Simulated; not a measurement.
# CH6GeO3: one molecule under many settings

How do the results and run time of CH6GeO3 respond when the settings are drawn wide?

Method: the settings change from run to run; program: unnamed code, Gaussian basis.

## (1) The relaxed structure

The structure was relaxed beforehand with PBE0-D4 in a triple-zeta def2 set.

SMILES `[CH3][Ge]([OH])([OH])[OH]`, 11 atoms, charge 0, spin multiplicity 1.

Atoms are counted from 1 here; the program's logs count them from 0.

Bond lengths: C1–Ge2 1.921 Å, C1–H6 1.090 Å, C1–H7 1.090 Å, C1–H8 1.090 Å, Ge2–O3 1.773 Å, Ge2–O4 1.773 Å, Ge2–O5 1.773 Å, O3–H9 0.961 Å, O4–H10 0.961 Å, O5–H11 0.961 Å. Angles: Ge2–C1–H6 109.6°, Ge2–C1–H7 109.6°, Ge2–C1–H8 109.6°, H6–C1–H7 109.3°, H6–C1–H8 109.3°, H7–C1–H8 109.3°, C1–Ge2–O3 111.5°, C1–Ge2–O4 111.5°, C1–Ge2–O5 111.5°, O3–Ge2–O4 107.4°, O3–Ge2–O5 107.4°, O4–Ge2–O5 107.4°, Ge2–O3–H9 111.1°, Ge2–O4–H10 111.1°, Ge2–O5–H11 111.1°.

## (2) B97M-V/def2-mTZVPP

Options: atoms shaken by 0.03 Å, finite nuclei, relativity set to none.

Input file in.yaml:

```yaml
crystal:
  periodic: [false, false, false]
  atoms:
    - {symbol: C, position_ang: [-1.547601, 0.448365, 0.403162]}
    - {symbol: Ge, position_ang: [0.310106, -0.037713, -0.071308]}
    - {symbol: O, position_ang: [1.311980, 0.023198, 1.337370]}
    - {symbol: O, position_ang: [0.918416, 1.008373, -1.344121]}
    - {symbol: O, position_ang: [0.349300, -1.787106, -0.632883]}
    - {symbol: H, position_ang: [-1.515558, 1.420440, 0.897664]}
    - {symbol: H, position_ang: [-2.118646, 0.619653, -0.517413]}
    - {symbol: H, position_ang: [-1.972802, -0.332224, 0.994511]}
    - {symbol: H, position_ang: [1.778850, -0.854638, 1.479464]}
    - {symbol: H, position_ang: [1.849460, 1.318467, -1.028483]}
    - {symbol: H, position_ang: [0.802038, -1.800161, -1.489353]}
basis:
  gaussian: {orbitals: def2-mTZVPP, nuclear_model: gaussian}
hamiltonian: {xc: {name: B97M-V}, pseudopotentials: {relativity: none}}
output: {forces: true}
```

On the command line:

```sh
$ dft run in.yaml --threads 2 --pin off --events-out ev --progress --plain --max-ram 32768MiB --backend cpu
```

The program printed (excerpt; [...] marks lines left out):

```text
Functional definition: B97M-V
  name "B97M-V"
  cite "Mardirossian & Head-Gordon, J. Chem. Phys. 142, 074111 (2015) doi:10.1063/1.4907719"
  cite "Becke, J. Chem. Phys. 107, 8554 (1997) doi:10.1063/1.475007"
  cite "Vydrov & Van Voorhis, J. Chem. Phys. 133, 244103 (2010) doi:10.1063/1.3521275"
  # Of w^i u^j: cxij and so on, Table III.
[...]
  gx(w, u) = cx00 + cx01*u + cx02*u^2 + (cx10 + cx11*u)*w
  gss(w, u) = css00 + css02*u^2 + css10*w + (css32*w^3 + css42*w^4)*u^2
  gos(w, u) = cos00 + cos01*u + cos03*u^3 + cos10*w + cos32*w^3*u^2
[...]
      + integral(e_c_pw_mod_opposite_spin*gos(b97_w_opposite, b97_u_opposite)) + vv10(b, c)
1328 factors; their error is unknown
[...]
mean field -63786.66215458 eV, -2344.1165980282 hartree, gradient 1.1e-5 eV, S^2 0.000000; 0 other end points of the search recorded, 0 dependent functions left out
[...]
reference -63786.66219829 eV, -2344.1165996348 hartree; 34, 34 occupied and 123, 123 virtual orbitals, 1328 factors
Total energy: -63786.66219829 eV, -2344.1165996348 hartree
Atom 0 at    -1.547601     0.448365     0.403162 Å, force     1.025032     0.805900    -1.190592 eV/Å
Atom 1 at     0.310106    -0.037713    -0.071308 Å, force    -2.240367    -1.483725    -0.546863 eV/Å
Atom 2 at     1.311980     0.023198     1.337370 Å, force     1.825667    -1.596480     1.256541 eV/Å
Atom 3 at     0.918416     1.008373    -1.344121 Å, force     2.989931     1.129541     0.714132 eV/Å
Atom 4 at     0.349300    -1.787106    -0.632883 Å, force     0.314628     1.172454    -0.157777 eV/Å
Atom 5 at    -1.515558     1.420440     0.897664 Å, force    -0.079003    -0.335624     0.303252 eV/Å
Atom 6 at    -2.118646     0.619653    -0.517413 Å, force     0.109222    -0.346470     0.273397 eV/Å
Atom 7 at    -1.972802    -0.332224     0.994511 Å, force    -0.353731    -0.224841     0.400504 eV/Å
Atom 8 at     1.778850    -0.854638     1.479464 Å, force    -0.905431     1.753343    -0.295446 eV/Å
Atom 9 at     1.849460     1.318467    -1.028483 Å, force    -2.481059    -0.730973    -1.074804 eV/Å
Atom 10 at     0.802038    -1.800161    -1.489353 Å, force    -0.204890    -0.143126     0.317656 eV/Å
Dipole moment:     0.187469     0.042760    -0.005851 e Å
```

Wall time 9 s (2 threads of AMD EPYC 7R13, shared host).

Largest force 3.275 eV/Å, dipole 0.92 D.

## (3) B2GP-PLYP/def2-SVPD

Options: charge +1, multiplicity 2, coordinates scaled by 0.96, high accuracy.

Input file in.yaml:

```yaml
crystal:
  periodic: [false, false, false]
  atoms:
    - {symbol: C, position_ang: [-1.475419, 0.434407, 0.363927]}
    - {symbol: Ge, position_ang: [0.245700, -0.076235, -0.056939]}
    - {symbol: O, position_ang: [1.271888, 0.016467, 1.298266]}
    - {symbol: O, position_ang: [0.911597, 0.916834, -1.268808]}
    - {symbol: O, position_ang: [0.297936, -1.679559, -0.626835]}
    - {symbol: H, position_ang: [-1.455502, 1.344198, 0.880231]}
    - {symbol: H, position_ang: [-2.033104, 0.546684, -0.514176]}
    - {symbol: H, position_ang: [-1.921078, -0.295881, 0.966216]}
    - {symbol: H, position_ang: [1.732968, -0.772842, 1.419702]}
    - {symbol: H, position_ang: [1.735493, 1.243494, -1.014171]}
    - {symbol: H, position_ang: [0.752306, -1.732189, -1.427541]}
basis:
  gaussian: {orbitals: def2-SVPD}
total_charge: 1
magnetization: {spin_polarized: true, initial_magnetization: 1}
hamiltonian: {xc: {name: B2GP-PLYP}}
accuracy: high
output: {forces: true}
```

The command is unchanged.

The program printed (excerpt; [...] marks lines left out):

```text
Functional definition: B2GP-PLYP
  name "B2GP-PLYP"
  cite "Karton, Tarnopolsky, Lamère, Schatz & Martin, J. Phys. Chem. A 112, 12868 (2008) doi:10.1021/jp801805p"
  cite "Becke, Phys. Rev. A 38, 3098 (1988) doi:10.1103/PhysRevA.38.3098"
  cite "Lee, Yang & Parr, Phys. Rev. B 37, 785 (1988) doi:10.1103/PhysRevB.37.785"
[...]
3404 factors; integrals over basis functions are off by at most 4.5e-9 eV
[...]
mean field -63740.14031397 eV, -2342.4069519195 hartree, gradient 8.0e-8 eV, S^2 0.775148; 4 other end points of the search recorded, 0 dependent functions left out
13 core orbitals not correlated: weight in the atoms' cores, before any rotation towards them, 1.000 or more for the frozen orbitals, at most 0.000 for the correlated occupied ones
reference -63740.14033578 eV, -2342.4069527211 hartree; 21, 20 occupied and 141, 142 virtual orbitals, 3404 factors
[...]
Atom 1 at     0.245700    -0.076235    -0.056939 Å, force    -0.277044     0.087653     0.062585 eV/Å
Atom 2 at     1.271888     0.016467     1.298266 Å, force    -0.198243     2.377169     1.286312 eV/Å
Atom 3 at     0.911597     0.916834    -1.268808 Å, force    -1.653286     0.279566    -2.125142 eV/Å
Atom 4 at     0.297936    -1.679559    -0.626835 Å, force    -1.331051    -1.716667     1.621755 eV/Å
Atom 5 at    -1.455502     1.344198     0.880231 Å, force     0.414769     1.764065     0.966202 eV/Å
Atom 6 at    -2.033104     0.546684    -0.514176 Å, force    -0.775429     0.114582    -1.897930 eV/Å
Atom 7 at    -1.921078    -0.295881     0.966216 Å, force    -0.542491    -1.609996     1.152404 eV/Å
Atom 8 at     1.732968    -0.772842     1.419702 Å, force     1.724747    -2.459796     0.931282 eV/Å
Atom 9 at     1.735493     1.243494    -1.014171 Å, force     2.755525     1.461011     0.397520 eV/Å
Atom 10 at     0.752306    -1.732189    -1.427541 Å, force     1.339100    -0.727072    -2.752049 eV/Å
Dipole moment:     0.067012    -0.020398    -0.015544 e Å
```

Run time: 2.6 min. Hardware: 2 threads of AMD EPYC 7R13, shared host; peak memory 1.5 GiB.

Largest force 3.146 eV/Å, ⟨S²⟩ 0.775.

## (4) BHLYP/def2-TZVPP

Options: charge +1, multiplicity 2, restricted open-shell orbitals.

Input file in.yaml:

```yaml
crystal:
  periodic: [false, false, false]
  atoms:
    - {symbol: C, position_ang: [-1.536895, 0.452508, 0.379090]}
    - {symbol: Ge, position_ang: [0.255937, -0.079412, -0.059312]}
    - {symbol: O, position_ang: [1.324883, 0.017153, 1.352361]}
    - {symbol: O, position_ang: [0.949580, 0.955035, -1.321675]}
    - {symbol: O, position_ang: [0.310350, -1.749540, -0.652953]}
    - {symbol: H, position_ang: [-1.516148, 1.400206, 0.916907]}
    - {symbol: H, position_ang: [-2.117817, 0.569463, -0.535600]}
    - {symbol: H, position_ang: [-2.001123, -0.308210, 1.006475]}
    - {symbol: H, position_ang: [1.805175, -0.805044, 1.478856]}
    - {symbol: H, position_ang: [1.807805, 1.295307, -1.056428]}
    - {symbol: H, position_ang: [0.783652, -1.804364, -1.487022]}
basis:
  gaussian: {orbitals: def2-TZVPP}
total_charge: 1
magnetization: {spin_polarized: false, initial_magnetization: 1}
hamiltonian: {xc: {name: BHLYP}}
```

Launched as before.

The program printed:

```text
Functional definition: BHLYP
  name "BHLYP"
  cite "Becke, J. Chem. Phys. 98, 1372 (1993) doi:10.1063/1.464304"
  cite "Becke, Phys. Rev. A 38, 3098 (1988) doi:10.1103/PhysRevA.38.3098"
  cite "Lee, Yang & Parr, Phys. Rev. B 37, 785 (1988) doi:10.1103/PhysRevB.37.785"
  parameter a = 0.5
  exchange = (1 - a)*b88_x + a*exact_x
  correlation = lyp_c
1566 factors; their error is unknown
mean field evaluation 1: about -63768.4408 eV, gradient 9.9e1 eV
mean field evaluation 2: about -63755.7007 eV, gradient 1.3e2 eV
mean field evaluation 4: about -63783.9927 eV, gradient 9.6e0 eV
mean field evaluation 8: about -63784.2097 eV, gradient 8.3e-1 eV
mean field evaluation 16: about -63784.7909 eV, gradient 4.0e-1 eV
mean field evaluation 32: about -63784.7911 eV, gradient 8.3e-5 eV
mean field evaluation 64: about -63784.6150 eV, gradient 1.6e0 eV
mean field -63784.79111265 eV, -2344.0478385056 hartree, gradient 1.4e-5 eV, S^2 0.750000; 6 other end points of the search recorded, 0 dependent functions left out
reference -63784.79128019 eV, -2344.0478446628 hartree; 34, 33 occupied and 222, 223 virtual orbitals, 1566 factors
Total energy: -63784.79128019 eV, -2344.0478446628 hartree
```

Wall time 56 s (2 threads of AMD EPYC 7R13, shared host); peak memory 1.4 GiB.

## (5) wB97/x2c-TZVPPall

Options: charge -1, multiplicity 2, density fitting with def2-universal-jkfit, a point charge of 0.50 e beside it.

Edit in.yaml of step 4 so:

```diff
@@ -15,5 +15,5 @@
 basis:
-  gaussian: {orbitals: def2-TZVPP}
-total_charge: 1
-magnetization: {spin_polarized: false, initial_magnetization: 1}
-hamiltonian: {xc: {name: BHLYP}}
+  gaussian: {orbitals: x2c-TZVPPall, fitting: {mean_field: def2-universal-jkfit}, point_charges: [{charge: 0.50, position_ang: [4.971, 0.776, 0.266]}]}
+total_charge: -1
+magnetization: {spin_polarized: true, initial_magnetization: 1}
+hamiltonian: {xc: {name: wB97}}
```

Same command.

The program printed (excerpt; [...] marks lines left out):

```text
Functional definition: wB97
  name "wB97"
  cite "Chai & Head-Gordon, J. Chem. Phys. 128, 084106 (2008) doi:10.1063/1.2834918"
  cite "Becke, J. Chem. Phys. 107, 8554 (1997) doi:10.1063/1.475007"
[...]
  # The coefficients of nought are those of the uniform gas.
[...]
      + integral(e_c_pw_opposite_spin*poly(b97_u_opposite, 1, cos1, cos2, cos3, cos4))
680 factors; integrals over basis functions are off by at most 9.3e-1 eV
680 factors; integrals over basis functions are off by at most 1.3e-5 eV
[...]
mean field -64401.65874257 eV, -2366.7173057774 hartree, gradient 4.0e-5 eV, S^2 0.752713; 2 other end points of the search recorded, 0 dependent functions left out
reference -64401.65873988 eV, -2366.7173056785 hartree; 35, 34 occupied and 221, 222 virtual orbitals, 680 factors
Total energy: -64401.65873988 eV, -2366.7173056785 hartree
Relativity: scalar
```

It took 27 s on 2 threads of AMD EPYC 7R13, shared host; peak memory 0.93 GiB.

⟨S²⟩ 0.753.

## (6) B97/def2-TZVP

This run has multiplicity 3.

Edit in.yaml of step 5 so:

```diff
@@ -15,5 +15,5 @@
 basis:
-  gaussian: {orbitals: x2c-TZVPPall, fitting: {mean_field: def2-universal-jkfit}, point_charges: [{charge: 0.50, position_ang: [4.971, 0.776, 0.266]}]}
-total_charge: -1
-magnetization: {spin_polarized: true, initial_magnetization: 1}
-hamiltonian: {xc: {name: wB97}}
+  gaussian: {orbitals: def2-TZVP}
+magnetization: {spin_polarized: true, initial_magnetization: 2}
+hamiltonian: {xc: {name: B97}}
+output: {forces: true}
```

The command is unchanged.

The program printed (excerpt; [...] marks lines left out):

```text
Functional definition: B97
  name "B97"
  cite "Becke, J. Chem. Phys. 107, 8554 (1997) doi:10.1063/1.475007"
[...]
      + integral(e_c_pw_opposite_spin*poly(b97_u_opposite, cos0, cos1, cos2))
1286 factors; their error is unknown
[...]
mean field -63787.87229834 eV, -2344.1610699914 hartree, gradient 3.6e-6 eV, S^2 2.009625; 6 other end points of the search recorded, 0 dependent functions left out
[...]
reference -63787.87234998 eV, -2344.1610718890 hartree; 35, 33 occupied and 173, 175 virtual orbitals, 1286 factors
Total energy: -63787.87234998 eV, -2344.1610718890 hartree
Atom 0 at    -1.536895     0.452508     0.379090 Å, force    -2.617463     0.776518     0.639755 eV/Å
Atom 1 at     0.255937    -0.079412    -0.059312 Å, force     1.184225    -0.351151    -0.289221 eV/Å
Atom 2 at     1.324883     0.017153     1.352361 Å, force     0.157611     1.222976     1.627573 eV/Å
Atom 3 at     0.949580     0.955035    -1.321675 Å, force    -0.717793     0.968019    -1.648127 eV/Å
Atom 4 at     0.310350    -1.749540    -0.652953 Å, force    -1.015475    -1.724199     0.404690 eV/Å
Atom 5 at    -1.516148     1.400206     0.916907 Å, force     0.291298     0.175686     0.073858 eV/Å
Atom 6 at    -2.117817     0.569463    -0.535600 Å, force     0.126133    -0.056191    -0.319438 eV/Å
Atom 7 at    -2.001123    -0.308210     1.006475 Å, force     0.160276    -0.290952     0.104295 eV/Å
Atom 8 at     1.805175    -0.805044     1.478856 Å, force     0.684341    -1.007150     0.215442 eV/Å
Atom 9 at     1.807805     1.295307    -1.056428 Å, force     1.123869     0.453088     0.245157 eV/Å
Atom 10 at     0.783652    -1.804364    -1.487022 Å, force     0.622977    -0.166644    -1.053983 eV/Å
Dipole moment:    -0.186007     0.055316     0.045476 e Å
```

It took 43 s on 2 threads of AMD EPYC 7R13, shared host; peak memory 0.92 GiB.

Largest force 2.804 eV/Å, dipole 0.96 D, ⟨S²⟩ 2.010.

[end of part 1 of 2]
